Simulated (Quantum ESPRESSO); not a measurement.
# HfTeSe (P3m1) in Quantum ESPRESSO: reference runs

How does HfTeSe come out in PBEsol? The cell is run as given and disturbed.

Everything below comes from runs of Quantum ESPRESSO 7.5. Logs are shortened: lines on timing, memory, paths and dates and some standing lists are left out, and cuts for length are marked.

## (1) The crystal as given

It takes space group P3m1 (No. 156, trigonal). The conventional cell has a = 3.884 Å, b = 3.884 Å, c = 6.770 Å, α = 90.00°, β = 90.00°, γ = 120.00°. Hf (site symmetry 3m) has 3 Se at 2.67 Å and 3 Te at 2.89 Å as nearest neighbours. Te (site symmetry 3m) is surrounded by 3 Hf at 2.89 Å. Se (site symmetry 3m) has 3 Hf at 2.67 Å as nearest neighbours.

The cell comes from a database or a generator and needn't be the stable form of this composition.

## (2) Single point, PBEsol

Input file pw.in:

```
&CONTROL
  calculation = 'scf'
  prefix = 'pwscf'
  outdir = './tmp'
  pseudo_dir = './pseudo'
  tprnfor = .true.
  tstress = .true.
  disk_io = 'low'
/
&SYSTEM
  ibrav = 0
  celldm(1) = 8
  nat = 3
  ntyp = 3
  ecutwfc = 45
  ecutrho = 360
  nbnd = 19
  occupations = 'smearing'
  smearing = 'fd'
  degauss = 0.00367493
/
&ELECTRONS
  conv_thr = 6d-10
  electron_maxstep = 120
  mixing_beta = 0.5
/
ATOMIC_SPECIES
Hf   178.4900 hf_pbesol_v1.uspp.F.UPF
Te   127.6000 te_pbesol_v1.uspp.F.UPF
Se    78.9710 se_pbesol_v1.uspp.F.UPF
CELL_PARAMETERS alat
  0.9174650832639   0.0000000000000   0.0000000000000
 -0.4587325416438   0.7945480691998   0.0000000000000
  0.0000000000000   0.0000000000000   1.5990814396675
ATOMIC_POSITIONS crystal
Hf     0.0000000000    0.0000000000    0.9817656800
Te     0.6666666667    0.3333333333    0.2507150000
Se     0.3333333333    0.6666666667    0.7675193100
K_POINTS automatic
8 8 4 0 0 0
```

Input file pp_density.in:

```
&INPUTPP
  prefix = 'pwscf'
  outdir = './tmp'
  filplot = 'density.dat'
  plot_num = 0
/
&PLOT
  nfile = 1
  filepp(1) = 'density.dat'
  iflag = 3
  output_format = 6
  fileout = 'density.cube'
/
```

Input file pp_potential.in:

```
&INPUTPP
  prefix = 'pwscf'
  outdir = './tmp'
  filplot = 'potential.dat'
  plot_num = 11
/
&PLOT
  nfile = 1
  filepp(1) = 'potential.dat'
  iflag = 3
  output_format = 6
  fileout = 'potential.cube'
/
```

Potentials or basis: GBRV 1.5 PBEsol.

The run is started by

```sh
$ OMP_NUM_THREADS=1 mpirun -n 2 pw.x -nk 2 -in pw.in > pw.out
$ OMP_NUM_THREADS=1 mpirun -n 1 pp.x -in pp_density.in > pp_density.out
$ OMP_NUM_THREADS=1 mpirun -n 1 pp.x -in pp_potential.in > pp_potential.out
```

pw.out:

```text
This program is part of the open-source Quantum ESPRESSO suite
     for quantum simulation of materials; please cite
[... 13 lines left out ...]
     --------------------
     sticks:   dense  smooth     PW     G-vecs:    dense   smooth      PW
     Sum        1345     673    199                68837    24463    3887

     Using Slab Decomposition

     bravais-lattice index     =            0
     lattice parameter (alat)  =       8.0000  a.u.
     unit-cell volume          =     596.8295 (a.u.)^3
     number of atoms/cell      =            3
     number of atomic types    =            3
     number of electrons       =        24.00
     number of Kohn-Sham states=           19
     kinetic-energy cutoff     =      45.0000  Ry
     charge density cutoff     =     360.0000  Ry
     scf convergence threshold =      6.0E-10
     mixing beta               =       0.5000
     number of iterations used =            8  plain     mixing
     Exchange-correlation= SLA  PW   PSX  PSC
                           (   1   4  10   8   0   0   0)

     celldm(1)=   8.000000  celldm(2)=   0.000000  celldm(3)=   0.000000
     celldm(4)=   0.000000  celldm(5)=   0.000000  celldm(6)=   0.000000

     crystal axes: (cart. coord. in units of alat)
               a(1) = (   0.917465   0.000000   0.000000 )
               a(2) = (  -0.458733   0.794548   0.000000 )
               a(3) = (   0.000000   0.000000   1.599081 )

     reciprocal axes: (cart. coord. in units 2 pi/alat)
               b(1) = (  1.089960  0.629289 -0.000000 )
               b(2) = (  0.000000  1.258577  0.000000 )
               b(3) = (  0.000000 -0.000000  0.625359 )

     PseudoPot. # 1 for Hf read from file:
     hf_pbesol_v1.uspp.F.UPF
     Pseudo is Ultrasoft + core correction, Zval = 12.0
     Generated by new atomic code, or converted to UPF format
     Using radial grid of  921 points,  8 beta functions with:
                l(1) =   0
                l(2) =   0
                l(3) =   0
                l(4) =   1
                l(5) =   1
                l(6) =   2
                l(7) =   2
                l(8) =   3
     Q(r) pseudized with  6 coefficients,  rinner =    1.200   1.200   1.200
                                                       1.200   1.200   1.200
                                                       1.200

     PseudoPot. # 2 for Te read from file:
     te_pbesol_v1.uspp.F.UPF
     Pseudo is Ultrasoft + core correction, Zval =  6.0
     Generated by new atomic code, or converted to UPF format
     Using radial grid of  891 points,  5 beta functions with:
                l(1) =   0
                l(2) =   0
                l(3) =   1
                l(4) =   1
                l(5) =   2
     Q(r) pseudized with  6 coefficients,  rinner =    1.800   1.800   1.800
                                                       1.800   1.800

     PseudoPot. # 3 for Se read from file:
     se_pbesol_v1.uspp.F.UPF
     Pseudo is Ultrasoft + core correction, Zval =  6.0
     Generated by new atomic code, or converted to UPF format
     Using radial grid of  877 points,  6 beta functions with:
                l(1) =   0
                l(2) =   0
                l(3) =   1
                l(4) =   1
                l(5) =   2
                l(6) =   2
     Q(r) pseudized with  8 coefficients,  rinner =    1.300   1.300   1.300
                                                       1.300   1.300

     atomic species   valence    mass     pseudopotential
     Hf               12.00   178.49000     Hf( 1.00)
     Te                6.00   127.60000     Te( 1.00)
     Se                6.00    78.97100     Se( 1.00)

      6 Sym. Ops. (no inversion) found

   Cartesian axes

     site n.     atom                  positions (alat units)
         1        Hf     tau(   1) = (   0.0000000   0.0000000   1.5699233  )
         2        Te     tau(   2) = (   0.4587325   0.2648494   0.4009137  )
         3        Se     tau(   3) = (  -0.0000000   0.5296987   1.2273259  )

     number of k points=    35  Fermi-Dirac smearing, width (Ry)=  0.0037
                       cart. coord. in units 2pi/alat
        k(    1) = (   0.0000000   0.0000000   0.0000000), wk =   0.0078125
        k(    2) = (   0.0000000   0.0000000   0.1563398), wk =   0.0156250
        k(    3) = (   0.0000000   0.0000000  -0.3126795), wk =   0.0078125
        k(    4) = (   0.0000000   0.1573221   0.0000000), wk =   0.0468750
        k(    5) = (   0.0000000   0.1573221   0.1563398), wk =   0.0468750
        k(    6) = (   0.0000000   0.1573221  -0.3126795), wk =   0.0468750
[... 27 lines left out ...]
        k(   34) = (  -0.1362450  -0.3933053   0.1563398), wk =   0.0937500
        k(   35) = (  -0.1362450  -0.5506275   0.1563398), wk =   0.0937500

     Dense  grid:    68837 G-vectors     FFT dimensions: (  45,  45,  80)

     Smooth grid:    24463 G-vectors     FFT dimensions: (  32,  32,  60)

     Check: negative core charge=   -0.000002

     Initial potential from superposition of free atoms

     starting charge      21.9997, renormalised to      24.0000

     negative rho (up, down):  1.150E-01 0.000E+00
     Starting wfcs are   21 randomized atomic wfcs

     Self-consistent Calculation

     iteration #  1     ecut=    45.00 Ry     beta= 0.50
     Davidson diagonalization with overlap
     ethr =  1.00E-02,  avg # of iterations =  3.5

     negative rho (up, down):  1.103E-01 0.000E+00

     total energy              =    -228.33177221 Ry
     estimated scf accuracy    <       1.10714947 Ry

     iteration #  2     ecut=    45.00 Ry     beta= 0.50
     Davidson diagonalization with overlap
     ethr =  4.61E-03,  avg # of iterations =  2.0

     negative rho (up, down):  1.103E-01 0.000E+00

     total energy              =    -228.45271855 Ry
     estimated scf accuracy    <       0.17909619 Ry

     iteration #  3     ecut=    45.00 Ry     beta= 0.50
     Davidson diagonalization with overlap
     ethr =  7.46E-04,  avg # of iterations =  2.0

     negative rho (up, down):  1.110E-01 0.000E+00

     total energy              =    -228.47835059 Ry
     estimated scf accuracy    <       0.15870543 Ry

     iteration #  4     ecut=    45.00 Ry     beta= 0.50
     Davidson diagonalization with overlap
     ethr =  6.61E-04,  avg # of iterations =  1.6
[... 46 lines left out ...]
     negative rho (up, down):  1.123E-01 0.000E+00

     total energy              =    -228.50656055 Ry
     estimated scf accuracy    <       0.00000037 Ry

     iteration # 10     ecut=    45.00 Ry     beta= 0.50
     Davidson diagonalization with overlap
     ethr =  1.55E-09,  avg # of iterations =  1.7

     negative rho (up, down):  1.123E-01 0.000E+00

     total energy              =    -228.50656063 Ry
     estimated scf accuracy    <       0.00000001 Ry

     iteration # 11     ecut=    45.00 Ry     beta= 0.50
     Davidson diagonalization with overlap
     ethr =  5.50E-11,  avg # of iterations =  5.7

     negative rho (up, down):  1.123E-01 0.000E+00

     End of self-consistent calculation

          k = 0.0000 0.0000 0.0000 (  3069 PWs)   bands (ev):

   -55.8680 -24.4820 -24.4562 -24.4562  -6.4373  -4.2088   1.9262   4.1564
     4.1564   6.4378   7.2559   7.2559   8.0046   8.0046   8.3236  10.3552
    11.3418  11.3418  12.0223

          k = 0.0000 0.0000 0.1563 (  3039 PWs)   bands (ev):

   -55.8680 -24.4819 -24.4562 -24.4562  -6.4081  -4.2872   2.2846   4.1659
     4.1659   5.5640   7.2067   7.2067   7.9957   7.9957   8.5511  10.9252
    11.4883  11.4883  12.4118

          k = 0.0000 0.0000-0.3127 (  3064 PWs)   bands (ev):

   -55.8680 -24.4820 -24.4562 -24.4562  -6.3772  -4.3652   2.8036   4.1756
     4.1756   4.7087   7.1591   7.1591   7.9866   7.9866   8.6384  11.3935
    11.6456  11.6456  13.2382

          k = 0.0000 0.1573 0.0000 (  3041 PWs)   bands (ev):

   -55.8677 -24.4794 -24.4694 -24.4592  -6.3305  -4.1375   2.1226   3.8353
     4.2045   5.9094   6.5146   6.6829   7.9712   8.5925   8.7109  10.5338
    11.2640  11.5842  13.0349

          k = 0.0000 0.1573 0.1563 (  3033 PWs)   bands (ev):

   -55.8677 -24.4794 -24.4694 -24.4592  -6.3047  -4.2050   2.4530   3.7685
     4.2237   5.7095   6.0605   6.6080   7.9816   8.5877   8.9935  10.5595
    11.5057  11.9541  13.2315
[... 21 lines left out ...]
   -55.8669 -24.5024 -24.4721 -24.4666  -6.0439  -3.9930   2.8139   3.2896
     4.2661   4.4786   5.6229   6.1130   7.5703   9.2100   9.4861  10.6175
    11.2724  12.3158  13.0756

          k = 0.0000 0.4720 0.0000 (  3042 PWs)   bands (ev):

   -55.8660 -24.5346 -24.4741 -24.4655  -5.8250  -3.6104   2.2319   3.4625
     3.6801   4.2612   5.2524   5.8470   7.3707   9.4443   9.6054  11.0116
    11.7566  12.3012  12.7798

          k = 0.0000 0.4720 0.1563 (  3046 PWs)   bands (ev):

   -55.8660 -24.5346 -24.4741 -24.4655  -5.8185  -3.6263   2.2572   3.1920
     4.1773   4.2523   5.0204   5.8595   7.3544   9.4765   9.4827  11.1917
    11.6415  12.2216  12.9619

          k = 0.0000 0.4720-0.3127 (  3044 PWs)   bands (ev):

   -55.8660 -24.5347 -24.4740 -24.4655  -5.8187  -3.6175   2.1288   3.0464
     4.2130   4.3238   5.4635   5.9466   7.2345   9.4953   9.5832  11.0058
    11.3659  11.7380  12.0486

          k = 0.0000-0.6293 0.0000 (  3054 PWs)   bands (ev):

   -55.8657 -24.5479 -24.4771 -24.4627  -5.7270  -3.4343   1.7800   3.4359
     4.0833   4.2295   4.7613   5.7913   7.2884   9.5931   9.5980  10.8530
    11.8848  11.9391  13.0981

          k = 0.0000-0.6293 0.1563 (  3034 PWs)   bands (ev):

   -55.8657 -24.5479 -24.4771 -24.4627  -5.7284  -3.4249   1.7442   3.1817
     4.1831   4.1958   5.1496   5.8632   7.2401   9.5932   9.5993  10.7192
    11.6364  12.0082  12.3361

          k = 0.0000-0.6293-0.3127 (  3056 PWs)   bands (ev):

   -55.8657 -24.5479 -24.4771 -24.4627  -5.7297  -3.4156   1.7080   3.0095
     4.1644   4.2546   5.5250   5.9343   7.1435   9.5933   9.6054  10.8019
    11.4243  11.4389  12.3353

          k = 0.1362 0.2360 0.0000 (  3042 PWs)   bands (ev):

   -55.8671 -24.4915 -24.4743 -24.4658  -6.1484  -3.9932   2.4817   3.4621
     4.2014   4.7876   5.8818   6.3513   8.0637   8.7147   9.2104  10.7322
    11.0900  12.6568  13.9655

          k = 0.1362 0.2360 0.1563 (  3028 PWs)   bands (ev):

   -55.8671 -24.4914 -24.4743 -24.4658  -6.1304  -4.0380   2.6822   3.4289
     4.1818   4.8162   5.8459   6.0567   8.1459   8.6110   9.4706  10.7596
    10.8634  12.8666  13.8392

          k = 0.1362 0.2360-0.3127 (  3036 PWs)   bands (ev):

   -55.8671 -24.4914 -24.4743 -24.4658  -6.1118  -4.0828   2.9866   3.2840
     4.1772   4.9129   5.6218   5.8862   8.2110   8.5857   9.7072  10.5666
    10.8180  13.0971  13.8496

          k = 0.1362 0.3933 0.0000 (  3041 PWs)   bands (ev):

   -55.8663 -24.5204 -24.4770 -24.4673  -5.8966  -3.7178   2.6931   3.2941
     3.7211   4.1520   5.3122   5.7226   7.9660   9.0703   9.6546  10.6361
    11.8108  12.6686  13.5318

          k = 0.1362 0.3933 0.1563 (  3042 PWs)   bands (ev):
[... 43 lines left out ...]
   -55.8657 -24.5304 -24.4948 -24.4628  -5.7250  -3.4508   2.4017   2.9686
     3.7205   4.4200   4.7483   5.2364   8.3744   8.7308   9.6039  10.7579
    11.7347  12.8894  13.6174

          k = 0.2725 0.6293 0.0000 (  3058 PWs)   bands (ev):

   -55.8655 -24.5312 -24.5056 -24.4609  -5.6613  -3.3104   2.3076   3.1067
     3.5520   4.3101   4.5169   4.8785   8.5339   9.1919   9.6453  10.6193
    11.2860  11.9475  14.4314

          k = 0.2725 0.6293 0.1563 (  3057 PWs)   bands (ev):

   -55.8655 -24.5312 -24.5056 -24.4609  -5.6613  -3.3092   2.3288   3.0589
     3.4327   4.3996   4.5747   4.9516   8.4472   9.1452   9.4543  10.8041
    11.5764  12.4038  13.8754

          k = 0.2725 0.6293-0.3127 (  3042 PWs)   bands (ev):

   -55.8655 -24.5312 -24.5056 -24.4609  -5.6614  -3.3081   2.3479   3.0023
     3.3927   4.2621   4.7765   5.0534   8.3455   9.1079   9.2913  11.0010
    12.0993  12.7061  13.1285

          k = 0.0000-0.1573 0.1563 (  3033 PWs)   bands (ev):

   -55.8677 -24.4794 -24.4694 -24.4592  -6.3055  -4.2024   2.4321   3.7892
     4.2002   5.6768   6.0683   6.6970   7.9727   8.5963   9.1058  10.5990
    11.1943  11.9413  13.2368

          k = 0.0000-0.3146 0.1563 (  3038 PWs)   bands (ev):

   -55.8669 -24.5025 -24.4722 -24.4666  -6.0613  -3.9499   2.5912   3.4241
     4.2368   4.2502   6.1135   6.1647   7.5425   9.1839   9.5413  10.5183
    11.1747  12.1243  12.9630

          k = 0.0000-0.4720 0.1563 (  3046 PWs)   bands (ev):

   -55.8660 -24.5346 -24.4741 -24.4655  -5.8252  -3.6016   2.1011   3.1799
     3.9966   4.2212   5.6774   5.9346   7.2577   9.4592   9.6887  10.8685
    11.4680  11.5640  12.1197

          k =-0.1362-0.3933 0.1563 (  3042 PWs)   bands (ev):

   -55.8663 -24.5204 -24.4770 -24.4673  -5.8914  -3.7261   2.5334   3.2558
     3.9568   4.1535   5.3749   5.8355   7.8350   9.1229   9.7444  10.5175
    11.3320  12.2375  13.4336

          k =-0.1362-0.5506 0.1563 (  3049 PWs)   bands (ev):

   -55.8657 -24.5406 -24.4845 -24.4628  -5.7289  -3.4315   1.9799   3.1371
     4.0077   4.2125   5.1216   5.3542   7.7907   9.4154   9.6320  10.7688
    11.2335  12.3142  12.8843

     the Fermi energy is     7.1656 ev

!    total energy              =    -228.50656065 Ry
     estimated scf accuracy    <          1.7E-10 Ry
     smearing contrib. (-TS)   =      -0.00048747 Ry
     internal energy E=F+TS    =    -228.50607318 Ry

     The total energy is F=E-TS. E is the sum of the following terms:
     one-electron contribution =     -61.83749856 Ry
     hartree contribution      =      37.84940781 Ry
     xc contribution           =    -119.02156849 Ry
     ewald contribution        =     -85.49641395 Ry

     convergence has been achieved in  11 iterations

     negative rho (up, down):  1.123E-01 0.000E+00

     Forces acting on atoms (cartesian axes, Ry/au):

     atom    1 type  1   force =     0.00000000    0.00000000   -0.00314854
     atom    2 type  2   force =     0.00000000   -0.00000000    0.00212253
     atom    3 type  3   force =     0.00000000    0.00000000    0.00102601

     Total force =     0.003933     Total SCF correction =     0.000010

     Computing stress (Cartesian axis) and pressure

     negative rho (up, down):  1.123E-01 0.000E+00
          total   stress  (Ry/bohr**3)                   (kbar)     P=      -19.06
  -0.00017201  -0.00000000   0.00000000          -25.30       -0.00        0.00
  -0.00000000  -0.00017201   0.00000000           -0.00      -25.30        0.00
   0.00000000  -0.00000000  -0.00004463            0.00       -0.00       -6.57

=------------------------------------------------------------------------------=
   JOB DONE.
=------------------------------------------------------------------------------=
```

It took 25 s on 2 MPI ranks of AMD EPYC 9R45 (Zen 5), shared host; peak memory 0.64 GiB.

Results:

```yaml
Free_energy: -3108.9901 eV
Pressure: -1.9 GPa
Largest_force: 0.081 eV/Å
Band_gap_on_the_k_mesh: none (metal or under the smearing width)
```

Forces on the atoms (eV/Å):
```
Hf   0.000  0.000 -0.081
Te   0.000  0.000  0.055
Se   0.000  0.000  0.026
```

Caveat: this functional lacks dispersion, which binds the layers, so the pressure and a relaxed spacing across them are unreliable.

## (3) Single point, PBEsol (atoms moved at random, drawn with an rms of 0.05 Å)

Input file pw.in:

```
&CONTROL
  calculation = 'scf'
  prefix = 'pwscf'
  outdir = './tmp'
  pseudo_dir = './pseudo'
  tprnfor = .true.
  tstress = .true.
  disk_io = 'nowf'
/
&SYSTEM
  ibrav = 0
  nat = 3
  ntyp = 3
  ecutwfc = 45
  ecutrho = 360
  nbnd = 19
  occupations = 'smearing'
  smearing = 'fd'
  degauss = 0.00367493
/
&ELECTRONS
  conv_thr = 6d-10
  electron_maxstep = 120
  mixing_beta = 0.5
/
ATOMIC_SPECIES
Hf   178.4900 hf_pbesol_v1.uspp.F.UPF
Te   127.6000 te_pbesol_v1.uspp.F.UPF
Se    78.9710 se_pbesol_v1.uspp.F.UPF
CELL_PARAMETERS angstrom
   3.8840129109    0.0000000000    0.0000000000
  -1.9420064555    3.3636538495    0.0000000000
   0.0000000000    0.0000000000    6.7695796500
ATOMIC_POSITIONS crystal
Hf     0.0079320000    0.0095140000    0.9783060000
Te     0.6619690000    0.3281280000    0.2552990000
Se     0.3468640000    0.6808080000    0.7688640000
K_POINTS automatic
8 8 4 0 0 0
```

Potentials or basis: GBRV 1.5 PBEsol.

The run is started by

```sh
$ OMP_NUM_THREADS=1 mpirun -n 2 pw.x -nk 2 -in pw.in > pw.out
```

pw.out:

```text
This program is part of the open-source Quantum ESPRESSO suite
     for quantum simulation of materials; please cite
[... 10 lines left out ...]
     --------------------
     sticks:   dense  smooth     PW     G-vecs:    dense   smooth      PW
     Sum        1345     673    199                68837    24463    3887

     Using Slab Decomposition

     bravais-lattice index     =            0
     lattice parameter (alat)  =       7.3397  a.u.
     unit-cell volume          =     596.8295 (a.u.)^3
     number of atoms/cell      =            3
     number of atomic types    =            3
     number of electrons       =        24.00
     number of Kohn-Sham states=           19
     kinetic-energy cutoff     =      45.0000  Ry
     charge density cutoff     =     360.0000  Ry
     scf convergence threshold =      6.0E-10
     mixing beta               =       0.5000
     number of iterations used =            8  plain     mixing
     Exchange-correlation= SLA  PW   PSX  PSC
                           (   1   4  10   8   0   0   0)

     celldm(1)=   7.339721  celldm(2)=   0.000000  celldm(3)=   0.000000
[... 184 lines left out ...]

     End of self-consistent calculation

     Number of k-points >= 100: set verbosity='high' to print the bands.

     the Fermi energy is     7.2226 ev

!    total energy              =    -228.50538255 Ry
     estimated scf accuracy    <          1.1E-10 Ry
     smearing contrib. (-TS)   =      -0.00049999 Ry
     internal energy E=F+TS    =    -228.50488256 Ry

     The total energy is F=E-TS. E is the sum of the following terms:
     one-electron contribution =     -61.34814955 Ry
     hartree contribution      =      37.60728709 Ry
     xc contribution           =    -119.01119489 Ry
     ewald contribution        =     -85.75282521 Ry

     convergence has been achieved in  11 iterations

     negative rho (up, down):  1.139E-01 0.000E+00

     Forces acting on atoms (cartesian axes, Ry/au):

     atom    1 type  1   force =     0.00071987    0.00019110    0.01859624
     atom    2 type  2   force =     0.00299408    0.00563309   -0.01292031
     atom    3 type  3   force =    -0.00371396   -0.00582419   -0.00567593

     Total force =     0.025178     Total SCF correction =     0.000015

     Computing stress (Cartesian axis) and pressure

     negative rho (up, down):  1.139E-01 0.000E+00
          total   stress  (Ry/bohr**3)                   (kbar)     P=      -23.72
  -0.00017150   0.00001188   0.00003370          -25.23        1.75        4.96
   0.00001188  -0.00021257   0.00005809            1.75      -31.27        8.55
   0.00003370   0.00005809  -0.00009976            4.96        8.55      -14.68

=------------------------------------------------------------------------------=
   JOB DONE.
=------------------------------------------------------------------------------=
```

It took 43 s on 2 MPI ranks of AMD EPYC 9R45 (Zen 5), shared host; peak memory 0.72 GiB.

Results:

```yaml
Free_energy: -3108.9741 eV
Pressure: -2.4 GPa
Largest_force: 0.479 eV/Å
Band_gap_on_the_k_mesh: none (metal or under the smearing width)
```

Forces in eV/Å, atoms in the order of the input:
```
Hf   0.019  0.005  0.478
Te   0.077  0.145 -0.332
Se  -0.095 -0.150 -0.146
```
